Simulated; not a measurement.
**SnO2 (P6_3/mmc): calculation of the elastic constants in Python**

What are the elastic constants of SnO2 (P6_3/mmc), and is the cell stable? Wanted for SnO2 (P6_3/mmc): a calculation of the elastic constants.

Computed with the Python package of the program. Level of theory: DFT r2SCAN, plane waves, PAW.

## (1) The structure

The structure is hexagonal, space group P6_3/mmc (No. 194). Conventional cell: a = 3.231 Å, b = 3.231 Å, c = 10.791 Å, α = 90.00°, β = 90.00°, γ = 120.00°. Around Sn (site symmetry -3m) lie 6 O at 2.12 Å. Around O (site symmetry 3m) lie 3 Sn at 2.12 Å.

The script holds or builds the structure itself.

## (2) Script

File sno2_elastic.py:

```python
import dft as az
import numpy as np

cell = (
    az.Lattice.from_parameters(3.230576, 3.230576, 10.790562, alpha=90, beta=90, gamma=120)
    .space_group(194)
    .atom('Sn', (0.0, 0.0, 0.5))
    .atom('O', (2 / 3, 1 / 3, 0.405862))
)

setup = (
    cell.calculation()
    .functional('r2scan')
    .pseudopotentials('paw')
    .occupations(az.OccupationsMethod.FIXED)
    .scf(tolerance=1e-09)
    .kpoints(12, 12, 2)
)
done = setup.elastic(az.ElasticMode.CLAMPED_ION).run()
elastic = done.elastic

print('C_ij (GPa), Voigt order xx yy zz yz xz xy')
for row in elastic.c_gpa:
    print(' '.join(f'{value:8.1f}' for value in row))
print('smallest eigenvalue of C:', round(elastic.stability.min_eigenvalue_gpa, 1), 'GPa; tensor positive definite:', elastic.stability.min_eigenvalue_gpa > 0)
if elastic.stability.min_eigenvalue_gpa > 0:
    for name, value in elastic.moduli.to_plain().items():
        print(f'{name:14s} {value:9.3f}')
```

## (3) The calls as engine input

The engine receives this input:

```yaml
crystal:
  lattice:
    a: 3.230576
    b: 3.230576
    c: 10.790562
    alpha: 90.0
    beta: 90.0
    gamma: 120.0
  space_group: 194
  atoms:
    - { symbol: Sn, position: [0.0, 0.0, 0.5] }
    - { symbol: O, position: [0.6666666666666666, 0.3333333333333333, 0.405862] }
kpoints:
  mp_grid:
    grid: [12, 12, 2]
hamiltonian:
  xc: r2scan
  pseudopotentials:
    kind: paw
scf:
  convergence:
    dr2_threshold: 1.0e-09
  occupations:
    method: fixed
elastic:
  mode: clamped_ion
```

## (4) Running it

Started as:

```sh
$ python sno2_elastic.py
```

The log of the run:

```text
DeckWarning: basis.ecutwfc = 500 eV, auto-derived from the records' recommended cutoffs: set by Sn (their level for a meta-GGA)
DeckWarning: elastic: scf.convergence.dr2_threshold = 1e-9 eV (typed) is looser than the 1e-10 eV advised at elastic.amplitude = 2e-3. Elastic constants divide stress differences by the amplitude, so a small SCF error in a stress becomes a large one in a constant, unseen in the output: at amplitude 2e-3 the clamped-ion constants of small cells erred by tens of per cent at 1e-7 eV and about one at [...]
C_ij (GPa), Voigt order xx yy zz yz xz xy
   279.8    106.6     52.2     -0.0     -0.0      0.0
   106.6    279.8     52.2     -0.0     -0.0     -0.0
    55.4     55.4    100.9     -0.0     -0.0     -0.0
     0.0     -0.0     -0.0     71.5     -0.0      0.0
     0.0      0.0     -0.0     -0.0     71.5     -0.0
    -0.0     -0.0     -0.0     -0.0      0.0     86.6
smallest eigenvalue of C: 71.5 GPa; tensor positive definite: True
k_voigt_gpa      120.997
k_reuss_gpa       89.009
k_hill_gpa       105.003
g_voigt_gpa       75.661
g_reuss_gpa       68.543
g_hill_gpa        72.102
youngs_gpa       176.018
poisson            0.221
```

(Warnings from the package without file and line, shortened.)

Wall time 4.5 min (1 thread of Arm Neoverse V1, shared host); peak memory 0.81 GiB.

## (5) What the engine kept of the run

From the engine's report, whether the script printed it or not:

```
                                                                  item         value
                                                     SCF cycles in all            60
                                                       k-points solved            38
                                                           plane waves          2445
                                                                 bands            32
                                                     valence electrons            52
                                                      free energy (eV)  -14350.91760
                                                      Fermi level (eV)         4.154
lowest empty less highest filled level on the mesh, by band count (eV)         2.609
                              pressure (GPa; positive when compressed)         -6.09
```

## (6) The elastic tensor

C in GPa, Voigt order xx yy zz yz xz xy:

```
279.8 106.6  52.2   0.0   0.0   0.0
106.6 279.8  52.2   0.0   0.0   0.0
 55.4  55.4 100.9   0.0   0.0   0.0
  0.0   0.0   0.0  71.5   0.0   0.0
  0.0   0.0   0.0   0.0  71.5   0.0
  0.0   0.0   0.0   0.0   0.0  86.6
```

Its eigenvalues (GPa): 71.5, 71.5, 81.9, 86.6, 173.2, 405.4.

## (7) What came out

| quantity | value |
| --- | --- |
| free energy | -14350.9176 eV (-2391.8196 eV/atom) |
| gap on the mesh | 2.61 eV |
| pressure | -6.09 GPa |
| largest force | 0.631 eV/Å |
| bulk modulus (Hill) | 105.0 GPa |
| shear modulus (Hill) | 72.1 GPa |
| least eigenvalue of C | 71.5 GPa |

What this shows: The ratio K/G is 1.46, on the brittle side of Pugh's 1.75. The unstrained cell carries a stress of up to 7.2 GPa, so these aren't the constants at zero pressure. On the mesh the gap is 2.61 eV; the true edges may lie between its points. Semilocal functionals usually give gaps below the measured ones. The pressure of -6.1 GPa means that the cell would shrink if relaxed at this level. Caveats:
- A positive definite tensor excludes instabilities under uniform strain alone; phonons elsewhere in the zone can still be imaginary.
- The cell stands under an uneven stress, so these stress-strain coefficients aren't symmetric, and eigenvalues smaller than that stress decide nothing.
- These are clamped-ion constants: where atoms have free coordinates under strain, the relaxed-ion ones can be far smaller or negative, so this tensor doesn't settle whether the crystal is stable.
- At these settings the cell as given stands under about -6 GPa, so it isn't at this functional's equilibrium volume.
- The structure comes from a database of computed cells and needn't be a stable or known phase.
- The constants belong to the cell that was strained; where it wasn't relaxed first it may be under stress.
